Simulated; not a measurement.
# BAsH₂ (triplet): PBE, BLYP, r2SCAN, B97M-V, PBE0, B3LYP over vertical spin and charge gaps, def2-QZVPP

Aim: run BAsH₂ (triplet) with these functionals over vertical spin and charge gaps, and hold them against the top wave-function level at the same points.

Program: an electronic-structure code, Gaussian basis. Level of theory: def2-QZVPP, all electrons in the functionals. These are calculated values, not measurements.

To be run: PBE, BLYP, r2SCAN, B97M-V, PBE0, B3LYP, at charge 0, triplet; charge 0, singlet; charge 0, quintet; charge 1, doublet; charge 1, quartet.

10 further runs of the same task are left out: 10 set aside as unsound or not needed.

**1. What is computed**

The geometry is a PBE0/def2-TZVP stationary point (not a proven minimum). No spin-orbit coupling is included. The filled d shell of As may be among the frozen orbitals whatever the setting's name suggests; the logs give the count.

4 atoms, charge 0, spin multiplicity 3.

Atoms are counted from 1 here; the program's logs count them from 0.

Bond lengths: B1–As2 1.990 Å, B1–H3 1.195 Å, As2–H4 1.529 Å. Angles: As2–B1–H3 126.5°, B1–As2–H4 96.5°.

No dispersion term is added; B97M-V holds VV10 nonlocal correlation. B3LYP takes the VWN-RPA correlation.

The geometry shown and the zero of energy belong to the point charge 0, triplet. The yardstick, RCCSD(T), and other wave-function levels (R restricted, U unrestricted, valence and pair active spaces) come from earlier runs.

**2. PBE, charge 0, triplet**

File in.yaml:

```yaml
crystal:
  periodic: [false, false, false]
  atoms:
    - {symbol: B, position_ang: [0.000000, -0.245162, 1.698374]}
    - {symbol: As, position_ang: [0.000000, 0.046546, -0.270328]}
    - {symbol: H, position_ang: [0.000000, 0.601033, 2.541611]}
    - {symbol: H, position_ang: [0.000000, -1.431288, -0.664219]}
basis:
  gaussian: {orbitals: "def2-QZVPP.json"}
magnetization: {spin_polarized: true, initial_magnetization: 2}
hamiltonian: {xc: {name: PBE}}
output: {orbitals: {seedname: orbitals}}
```

The run is started by

```bash
dft run in.yaml --threads 1 --pin off --events-out ev --progress --plain --max-ram 2393MiB
```

Standard output, shortened:

```text
Functional definition: PBE
  name "PBE"
  cite "Perdew, Burke & Ernzerhof, Phys. Rev. Lett. 77, 3865 (1996) doi:10.1103/PhysRevLett.77.3865"
  parent pbe
[...]
812 factors; their error is unknown
[...]
mean field -61537.92037228 eV, -2261.4768617807 hartree, gradient 2.5e-5 eV, S^2 2.004187; 1 other end points of the search recorded, 0 dependent functions left out
reference -61537.92041496 eV, -2261.4768633493 hartree; 21, 19 occupied and 185, 187 virtual orbitals, 812 factors
Total energy: -61537.92041496 eV, -2261.4768633493 hartree
```

Wall time 6 s (1 thread of Arm Neoverse V2, shared host).

From the report: ⟨S²⟩ of the determinant 2.004 (pure triplet: 2.00).

**3. PBE, charge 0, singlet**

Changes to in.yaml since step 2:

```diff
@@ -9,3 +9,3 @@
   gaussian: {orbitals: "def2-QZVPP.json"}
-magnetization: {spin_polarized: true, initial_magnetization: 2}
+magnetization: {spin_polarized: true, initial_magnetization: 0}
 hamiltonian: {xc: {name: PBE}}
```

The command is unchanged.

Standard output, shortened:

```text
Functional definition: PBE
  name "PBE"
  cite "Perdew, Burke & Ernzerhof, Phys. Rev. Lett. 77, 3865 (1996) doi:10.1103/PhysRevLett.77.3865"
  parent pbe
[...]
812 factors; their error is unknown
[...]
mean field -61538.72946559 eV, -2261.5065954114 hartree, gradient 9.6e-6 eV, S^2 0.000000; 8 other end points of the search recorded, 0 dependent functions left out
reference -61538.72950437 eV, -2261.5065968366 hartree; 20, 20 occupied and 186, 186 virtual orbitals, 812 factors
Total energy: -61538.72950437 eV, -2261.5065968366 hartree
```

Wall time 23 s (1 thread of Arm Neoverse V2, shared host); peak memory 0.39 GiB.

From the report: ⟨S²⟩ of the determinant 0.000 (pure singlet: 0.00).

From charge 0, triplet: -78.1 kJ/mol.

**4. PBE, charge 0, quintet**

Changes to in.yaml since step 3:

```diff
@@ -9,3 +9,3 @@
   gaussian: {orbitals: "def2-QZVPP.json"}
-magnetization: {spin_polarized: true, initial_magnetization: 0}
+magnetization: {spin_polarized: true, initial_magnetization: 4}
 hamiltonian: {xc: {name: PBE}}
```

Launched as before.

Standard output, shortened:

```text
Functional definition: PBE
  name "PBE"
  cite "Perdew, Burke & Ernzerhof, Phys. Rev. Lett. 77, 3865 (1996) doi:10.1103/PhysRevLett.77.3865"
  parent pbe
[...]
812 factors; their error is unknown
[...]
mean field -61533.88589381 eV, -2261.3285974317 hartree, gradient 2.0e-5 eV, S^2 6.005459; 1 other end points of the search recorded, 0 dependent functions left out
reference -61533.88593830 eV, -2261.3285990665 hartree; 22, 18 occupied and 184, 188 virtual orbitals, 812 factors
Total energy: -61533.88593830 eV, -2261.3285990665 hartree
```

Run time: 8.5 s. Hardware: 1 thread of Arm Neoverse V2, shared host.

From the report: ⟨S²⟩ of the determinant 6.005 (pure quintet: 6.00).

From charge 0, triplet: +389.3 kJ/mol.

**5. PBE, charge 1, doublet**

Changes to in.yaml since step 4:

```diff
@@ -9,3 +9,4 @@
   gaussian: {orbitals: "def2-QZVPP.json"}
-magnetization: {spin_polarized: true, initial_magnetization: 4}
+total_charge: 1
+magnetization: {spin_polarized: true, initial_magnetization: 1}
 hamiltonian: {xc: {name: PBE}}
```

The command is unchanged.

Standard output, shortened:

```text
Functional definition: PBE
  name "PBE"
  cite "Perdew, Burke & Ernzerhof, Phys. Rev. Lett. 77, 3865 (1996) doi:10.1103/PhysRevLett.77.3865"
  parent pbe
[...]
812 factors; their error is unknown
[...]
mean field -61530.06942724 eV, -2261.1883448722 hartree, gradient 8.9e-6 eV, S^2 0.752876; 0 other end points of the search recorded, 0 dependent functions left out
reference -61530.06946856 eV, -2261.1883463905 hartree; 20, 19 occupied and 186, 187 virtual orbitals, 812 factors
Total energy: -61530.06946856 eV, -2261.1883463905 hartree
```

Run time: 6.5 s. Hardware: 1 thread of Arm Neoverse V2, shared host; peak memory 0.36 GiB.

From the report: ⟨S²⟩ of the determinant 0.753 (pure doublet: 0.75).

From charge 0, triplet: +757.5 kJ/mol.

**6. PBE, charge 1, quartet**

Changes to in.yaml since step 5:

```diff
@@ -10,3 +10,3 @@
 total_charge: 1
-magnetization: {spin_polarized: true, initial_magnetization: 1}
+magnetization: {spin_polarized: true, initial_magnetization: 3}
 hamiltonian: {xc: {name: PBE}}
```

Launched as before.

Standard output, shortened:

```text
Functional definition: PBE
  name "PBE"
  cite "Perdew, Burke & Ernzerhof, Phys. Rev. Lett. 77, 3865 (1996) doi:10.1103/PhysRevLett.77.3865"
  parent pbe
[...]
812 factors; their error is unknown
[...]
mean field -61527.50255719 eV, -2261.0940141376 hartree, gradient 1.5e-5 eV, S^2 3.753217; 1 other end points of the search recorded, 0 dependent functions left out
reference -61527.50260290 eV, -2261.0940158175 hartree; 21, 18 occupied and 185, 188 virtual orbitals, 812 factors
Total energy: -61527.50260290 eV, -2261.0940158175 hartree
```

It took 8 s on 1 thread of Arm Neoverse V2, shared host; peak memory 0.25 GiB.

From the report: ⟨S²⟩ of the determinant 3.753 (pure quartet: 3.75).

From charge 0, triplet: +1005.2 kJ/mol.

**7. BLYP, charge 0, triplet**

Changes to in.yaml since step 6:

```diff
@@ -9,5 +9,3 @@
   gaussian: {orbitals: "def2-QZVPP.json"}
-total_charge: 1
-magnetization: {spin_polarized: true, initial_magnetization: 3}
-hamiltonian: {xc: {name: PBE}}
-output: {orbitals: {seedname: orbitals}}
+magnetization: {spin_polarized: true, initial_magnetization: 2}
+hamiltonian: {xc: {name: BLYP}}
```

The command is unchanged.

Standard output, shortened:

```text
Functional definition: BLYP
  name "BLYP"
  cite "Becke, Phys. Rev. A 38, 3098 (1988) doi:10.1103/PhysRevA.38.3098"
  cite "Lee, Yang & Parr, Phys. Rev. B 37, 785 (1988) doi:10.1103/PhysRevB.37.785"
[...]
812 factors; their error is unknown
[...]
mean field -61549.33106595 eV, -2261.8961970385 hartree, gradient 1.4e-5 eV, S^2 2.003182; 1 other end points of the search recorded, 0 dependent functions left out
reference -61549.33136117 eV, -2261.8962078877 hartree; 21, 19 occupied and 185, 187 virtual orbitals, 812 factors
Total energy: -61549.33136117 eV, -2261.8962078877 hartree
```

Run time: 7 s. Hardware: 1 thread of Arm Neoverse V2, shared host.

From the report: ⟨S²⟩ of the determinant 2.003 (pure triplet: 2.00).

**8. BLYP, charge 0, singlet**

Changes to in.yaml since step 7:

```diff
@@ -9,3 +9,3 @@
   gaussian: {orbitals: "def2-QZVPP.json"}
-magnetization: {spin_polarized: true, initial_magnetization: 2}
+magnetization: {spin_polarized: true, initial_magnetization: 0}
 hamiltonian: {xc: {name: BLYP}}
```

Launched as before.

Standard output, shortened:

```text
Functional definition: BLYP
  name "BLYP"
  cite "Becke, Phys. Rev. A 38, 3098 (1988) doi:10.1103/PhysRevA.38.3098"
  cite "Lee, Yang & Parr, Phys. Rev. B 37, 785 (1988) doi:10.1103/PhysRevB.37.785"
[...]
812 factors; their error is unknown
[...]
mean field -61550.21383265 eV, -2261.9286381166 hartree, gradient 8.5e-6 eV, S^2 0.000000; 8 other end points of the search recorded, 0 dependent functions left out
reference -61550.21412095 eV, -2261.9286487115 hartree; 20, 20 occupied and 186, 186 virtual orbitals, 812 factors
Total energy: -61550.21412095 eV, -2261.9286487115 hartree
```

Run time: 24 s. Hardware: 1 thread of Arm Neoverse V2, shared host; peak memory 0.39 GiB.

From the report: ⟨S²⟩ of the determinant 0.000 (pure singlet: 0.00).

From charge 0, triplet: -85.2 kJ/mol.

**9. BLYP, charge 0, quintet**

Changes to in.yaml since step 8:

```diff
@@ -9,3 +9,3 @@
   gaussian: {orbitals: "def2-QZVPP.json"}
-magnetization: {spin_polarized: true, initial_magnetization: 0}
+magnetization: {spin_polarized: true, initial_magnetization: 4}
 hamiltonian: {xc: {name: BLYP}}
```

Launched as before.

Standard output, shortened:

```text
Functional definition: BLYP
  name "BLYP"
  cite "Becke, Phys. Rev. A 38, 3098 (1988) doi:10.1103/PhysRevA.38.3098"
  cite "Lee, Yang & Parr, Phys. Rev. B 37, 785 (1988) doi:10.1103/PhysRevB.37.785"
[...]
812 factors; their error is unknown
[...]
mean field -61545.04088264 eV, -2261.7385357102 hartree, gradient 2.3e-5 eV, S^2 6.003784; 4 other end points of the search recorded, 0 dependent functions left out
reference -61545.04117212 eV, -2261.7385463483 hartree; 22, 18 occupied and 184, 188 virtual orbitals, 812 factors
Total energy: -61545.04117212 eV, -2261.7385463483 hartree
```

It took 17 s on 1 thread of Arm Neoverse V2, shared host; peak memory 0.38 GiB.

From the report: ⟨S²⟩ of the determinant 6.004 (pure quintet: 6.00).

From charge 0, triplet: +413.9 kJ/mol.

**10. BLYP, charge 1, doublet**

Changes to in.yaml since step 9:

```diff
@@ -9,3 +9,4 @@
   gaussian: {orbitals: "def2-QZVPP.json"}
-magnetization: {spin_polarized: true, initial_magnetization: 4}
+total_charge: 1
+magnetization: {spin_polarized: true, initial_magnetization: 1}
 hamiltonian: {xc: {name: BLYP}}
```

The command is unchanged.

Standard output, shortened:

```text
Functional definition: BLYP
  name "BLYP"
  cite "Becke, Phys. Rev. A 38, 3098 (1988) doi:10.1103/PhysRevA.38.3098"
  cite "Lee, Yang & Parr, Phys. Rev. B 37, 785 (1988) doi:10.1103/PhysRevB.37.785"
[...]
812 factors; their error is unknown
[...]
mean field -61541.67185517 eV, -2261.6147262342 hartree, gradient 6.0e-5 eV, S^2 0.751976; 0 other end points of the search recorded, 0 dependent functions left out
reference -61541.67214379 eV, -2261.6147368407 hartree; 20, 19 occupied and 186, 187 virtual orbitals, 812 factors
Total energy: -61541.67214379 eV, -2261.6147368407 hartree
```

It took 6 s on 1 thread of Arm Neoverse V2, shared host.

From the report: ⟨S²⟩ of the determinant 0.752 (pure doublet: 0.75).

From charge 0, triplet: +739.0 kJ/mol.

**11. BLYP, charge 1, quartet**

Changes to in.yaml since step 10:

```diff
@@ -10,3 +10,3 @@
 total_charge: 1
-magnetization: {spin_polarized: true, initial_magnetization: 1}
+magnetization: {spin_polarized: true, initial_magnetization: 3}
 hamiltonian: {xc: {name: BLYP}}
```

Same command.

Standard output, shortened:

```text
Functional definition: BLYP
  name "BLYP"
  cite "Becke, Phys. Rev. A 38, 3098 (1988) doi:10.1103/PhysRevA.38.3098"
  cite "Lee, Yang & Parr, Phys. Rev. B 37, 785 (1988) doi:10.1103/PhysRevB.37.785"
[...]
812 factors; their error is unknown
[...]
mean field -61538.94204143 eV, -2261.5144074295 hartree, gradient 1.0e-5 eV, S^2 3.752283; 1 other end points of the search recorded, 0 dependent functions left out
reference -61538.94233674 eV, -2261.5144182820 hartree; 21, 18 occupied and 185, 188 virtual orbitals, 812 factors
Total energy: -61538.94233674 eV, -2261.5144182820 hartree
```

Wall time 9.5 s (1 thread of Arm Neoverse V2, shared host); peak memory 0.25 GiB.

From the report: ⟨S²⟩ of the determinant 3.752 (pure quartet: 3.75).

From charge 0, triplet: +1002.4 kJ/mol.

**12. r2SCAN, charge 0, triplet**

Changes to in.yaml since step 11:

```diff
@@ -9,4 +9,3 @@
   gaussian: {orbitals: "def2-QZVPP.json"}
-total_charge: 1
-magnetization: {spin_polarized: true, initial_magnetization: 3}
-hamiltonian: {xc: {name: BLYP}}
+magnetization: {spin_polarized: true, initial_magnetization: 2}
+hamiltonian: {xc: {name: r2SCAN}}
```

Same command.

Standard output, shortened:

```text
Functional definition: r2SCAN
  name "r2SCAN"
  cite "Furness, Kaplan, Ning, Perdew & Sun, J. Phys. Chem. Lett. 11, 8208 (2020) doi:10.1021/acs.jpclett.0c02405"
  cite "Furness, Kaplan, Ning, Perdew & Sun, J. Phys. Chem. Lett. 11, 9248 (2020) doi:10.1021/acs.jpclett.0c03077"
  parent r2scan
[...]
812 factors; their error is unknown
[...]
mean field -61547.57449931 eV, -2261.8316444052 hartree, gradient 7.2e-5 eV, S^2 2.008893; 1 other end points of the search recorded, 0 dependent functions left out
reference -61547.57451700 eV, -2261.8316450554 hartree; 21, 19 occupied and 185, 187 virtual orbitals, 812 factors
Total energy: -61547.57451700 eV, -2261.8316450554 hartree
```

Run time: 14 s. Hardware: 1 thread of Arm Neoverse V2, shared host; peak memory 0.26 GiB.

From the report: ⟨S²⟩ of the determinant 2.009 (pure triplet: 2.00).

**13. r2SCAN, charge 0, singlet**

Changes to in.yaml since step 12:

```diff
@@ -9,3 +9,3 @@
   gaussian: {orbitals: "def2-QZVPP.json"}
-magnetization: {spin_polarized: true, initial_magnetization: 2}
+magnetization: {spin_polarized: true, initial_magnetization: 0}
 hamiltonian: {xc: {name: r2SCAN}}
```

Same command.

Standard output, shortened:

```text
Functional definition: r2SCAN
  name "r2SCAN"
  cite "Furness, Kaplan, Ning, Perdew & Sun, J. Phys. Chem. Lett. 11, 8208 (2020) doi:10.1021/acs.jpclett.0c02405"
  cite "Furness, Kaplan, Ning, Perdew & Sun, J. Phys. Chem. Lett. 11, 9248 (2020) doi:10.1021/acs.jpclett.0c03077"
  parent r2scan
[...]
812 factors; their error is unknown
[...]
mean field -61548.14113559 eV, -2261.8524679046 hartree, gradient 7.0e-6 eV, S^2 0.141249; 13 other end points of the search recorded, 0 dependent functions left out
reference -61548.14115261 eV, -2261.8524685298 hartree; 20, 20 occupied and 186, 186 virtual orbitals, 812 factors
Total energy: -61548.14115261 eV, -2261.8524685298 hartree
```

It took 73 s on 1 thread of Arm Neoverse V2, shared host; peak memory 0.49 GiB.

From the report: ⟨S²⟩ of the determinant 0.141 (pure singlet: 0.00).

From charge 0, triplet: -54.7 kJ/mol.

**14. r2SCAN, charge 0, quintet**

Changes to in.yaml since step 13:

```diff
@@ -9,3 +9,3 @@
   gaussian: {orbitals: "def2-QZVPP.json"}
-magnetization: {spin_polarized: true, initial_magnetization: 0}
+magnetization: {spin_polarized: true, initial_magnetization: 4}
 hamiltonian: {xc: {name: r2SCAN}}
```

Launched as before.

Standard output, shortened:

```text
Functional definition: r2SCAN
  name "r2SCAN"
  cite "Furness, Kaplan, Ning, Perdew & Sun, J. Phys. Chem. Lett. 11, 8208 (2020) doi:10.1021/acs.jpclett.0c02405"
  cite "Furness, Kaplan, Ning, Perdew & Sun, J. Phys. Chem. Lett. 11, 9248 (2020) doi:10.1021/acs.jpclett.0c03077"
  parent r2scan
[...]
812 factors; their error is unknown
[...]
mean field -61543.61788741 eV, -2261.6862415999 hartree, gradient 8.0e-5 eV, S^2 6.010316; 0 other end points of the search recorded, 0 dependent functions left out
reference -61543.61790628 eV, -2261.6862422932 hartree; 22, 18 occupied and 184, 188 virtual orbitals, 812 factors
Total energy: -61543.61790628 eV, -2261.6862422932 hartree
```

Run time: 13 s. Hardware: 1 thread of Arm Neoverse V2, shared host; peak memory 0.26 GiB.

From the report: ⟨S²⟩ of the determinant 6.010 (pure quintet: 6.00).

From charge 0, triplet: +381.8 kJ/mol.

**15. r2SCAN, charge 1, doublet**

Changes to in.yaml since step 14:

```diff
@@ -9,3 +9,4 @@
   gaussian: {orbitals: "def2-QZVPP.json"}
-magnetization: {spin_polarized: true, initial_magnetization: 4}
+total_charge: 1
+magnetization: {spin_polarized: true, initial_magnetization: 1}
 hamiltonian: {xc: {name: r2SCAN}}
```

The command is unchanged.

Standard output, shortened:

```text
Functional definition: r2SCAN
  name "r2SCAN"
  cite "Furness, Kaplan, Ning, Perdew & Sun, J. Phys. Chem. Lett. 11, 8208 (2020) doi:10.1021/acs.jpclett.0c02405"
  cite "Furness, Kaplan, Ning, Perdew & Sun, J. Phys. Chem. Lett. 11, 9248 (2020) doi:10.1021/acs.jpclett.0c03077"
  parent r2scan
[...]
812 factors; their error is unknown
[...]
mean field -61539.53261798 eV, -2261.5361107175 hartree, gradient 5.9e-5 eV, S^2 0.755929; 2 other end points of the search recorded, 0 dependent functions left out
reference -61539.53263342 eV, -2261.5361112847 hartree; 20, 19 occupied and 186, 187 virtual orbitals, 812 factors
Total energy: -61539.53263342 eV, -2261.5361112847 hartree
```

Run time: 18 s. Hardware: 1 thread of Arm Neoverse V2, shared host; peak memory 0.4 GiB.

From the report: ⟨S²⟩ of the determinant 0.756 (pure doublet: 0.75).

From charge 0, triplet: +775.9 kJ/mol.

**16. r2SCAN, charge 1, quartet**

Changes to in.yaml since step 15:

```diff
@@ -10,3 +10,3 @@
 total_charge: 1
-magnetization: {spin_polarized: true, initial_magnetization: 1}
+magnetization: {spin_polarized: true, initial_magnetization: 3}
 hamiltonian: {xc: {name: r2SCAN}}
```

The command is unchanged.

Standard output, shortened:

```text
Functional definition: r2SCAN
  name "r2SCAN"
  cite "Furness, Kaplan, Ning, Perdew & Sun, J. Phys. Chem. Lett. 11, 8208 (2020) doi:10.1021/acs.jpclett.0c02405"
  cite "Furness, Kaplan, Ning, Perdew & Sun, J. Phys. Chem. Lett. 11, 9248 (2020) doi:10.1021/acs.jpclett.0c03077"
  parent r2scan
[...]
812 factors; their error is unknown
[...]
mean field -61537.15737986 eV, -2261.4488223263 hartree, gradient 8.4e-5 eV, S^2 3.756415; 1 other end points of the search recorded, 0 dependent functions left out
reference -61537.15739649 eV, -2261.4488229375 hartree; 21, 18 occupied and 185, 188 virtual orbitals, 812 factors
Total energy: -61537.15739649 eV, -2261.4488229375 hartree
```

It took 19 s on 1 thread of Arm Neoverse V2, shared host; peak memory 0.26 GiB.

From the report: ⟨S²⟩ of the determinant 3.756 (pure quartet: 3.75).

From charge 0, triplet: +1005.1 kJ/mol.

**17. B97M-V, charge 0, triplet**

Changes to in.yaml since step 16:

```diff
@@ -9,4 +9,3 @@
   gaussian: {orbitals: "def2-QZVPP.json"}
-total_charge: 1
-magnetization: {spin_polarized: true, initial_magnetization: 3}
-hamiltonian: {xc: {name: r2SCAN}}
+magnetization: {spin_polarized: true, initial_magnetization: 2}
+hamiltonian: {xc: {name: B97M-V}}
```

The command is unchanged.

Standard output, shortened:

```text
Functional definition: B97M-V
  name "B97M-V"
  cite "Mardirossian & Head-Gordon, J. Chem. Phys. 142, 074111 (2015) doi:10.1063/1.4907719"
  cite "Becke, J. Chem. Phys. 107, 8554 (1997) doi:10.1063/1.475007"
  cite "Vydrov & Van Voorhis, J. Chem. Phys. 133, 244103 (2010) doi:10.1063/1.3521275"
  # Of w^i u^j: cxij and so on, Table III.
[...]
  gx(w, u) = cx00 + cx01*u + cx02*u^2 + (cx10 + cx11*u)*w
[...]
  gos(w, u) = cos00 + cos01*u + cos03*u^3 + cos10*w + cos32*w^3*u^2
[...]
      + integral(e_c_pw_mod_opposite_spin*gos(b97_w_opposite, b97_u_opposite)) + vv10(b, c)
812 factors; their error is unknown
[...]
mean field -61537.25349809 eV, -2261.4523546063 hartree, gradient 7.3e-5 eV, S^2 2.006669; 0 other end points of the search recorded, 0 dependent functions left out
reference -61537.25356013 eV, -2261.4523568862 hartree; 21, 19 occupied and 185, 187 virtual orbitals, 812 factors
Total energy: -61537.25356013 eV, -2261.4523568862 hartree
```

Run time: 23 s. Hardware: 1 thread of Arm Neoverse V2, shared host; peak memory 0.32 GiB.

From the report: ⟨S²⟩ of the determinant 2.007 (pure triplet: 2.00).

**18. B97M-V, charge 0, singlet**

Changes to in.yaml since step 17:

```diff
@@ -9,3 +9,3 @@
   gaussian: {orbitals: "def2-QZVPP.json"}
-magnetization: {spin_polarized: true, initial_magnetization: 2}
+magnetization: {spin_polarized: true, initial_magnetization: 0}
 hamiltonian: {xc: {name: B97M-V}}
```

Same command.

Standard output, shortened:

```text
Functional definition: B97M-V
  name "B97M-V"
  cite "Mardirossian & Head-Gordon, J. Chem. Phys. 142, 074111 (2015) doi:10.1063/1.4907719"
  cite "Becke, J. Chem. Phys. 107, 8554 (1997) doi:10.1063/1.475007"
  cite "Vydrov & Van Voorhis, J. Chem. Phys. 133, 244103 (2010) doi:10.1063/1.3521275"
  # Of w^i u^j: cxij and so on, Table III.
[...]
  gx(w, u) = cx00 + cx01*u + cx02*u^2 + (cx10 + cx11*u)*w
[...]
  gos(w, u) = cos00 + cos01*u + cos03*u^3 + cos10*w + cos32*w^3*u^2
[...]
      + integral(e_c_pw_mod_opposite_spin*gos(b97_w_opposite, b97_u_opposite)) + vv10(b, c)
812 factors; their error is unknown
[...]
mean field -61537.92997568 eV, -2261.4772146992 hartree, gradient 8.0e-6 eV, S^2 0.000000; 8 other end points of the search recorded, 0 dependent functions left out
reference -61537.93003328 eV, -2261.4772168160 hartree; 20, 20 occupied and 186, 186 virtual orbitals, 812 factors
Total energy: -61537.93003328 eV, -2261.4772168160 hartree
```

Run time: 1.8 min. Hardware: 1 thread of Arm Neoverse V2, shared host; peak memory 0.55 GiB.

From the report: ⟨S²⟩ of the determinant 0.000 (pure singlet: 0.00).

From charge 0, triplet: -65.3 kJ/mol.

(Continued in part 2 of 2.)
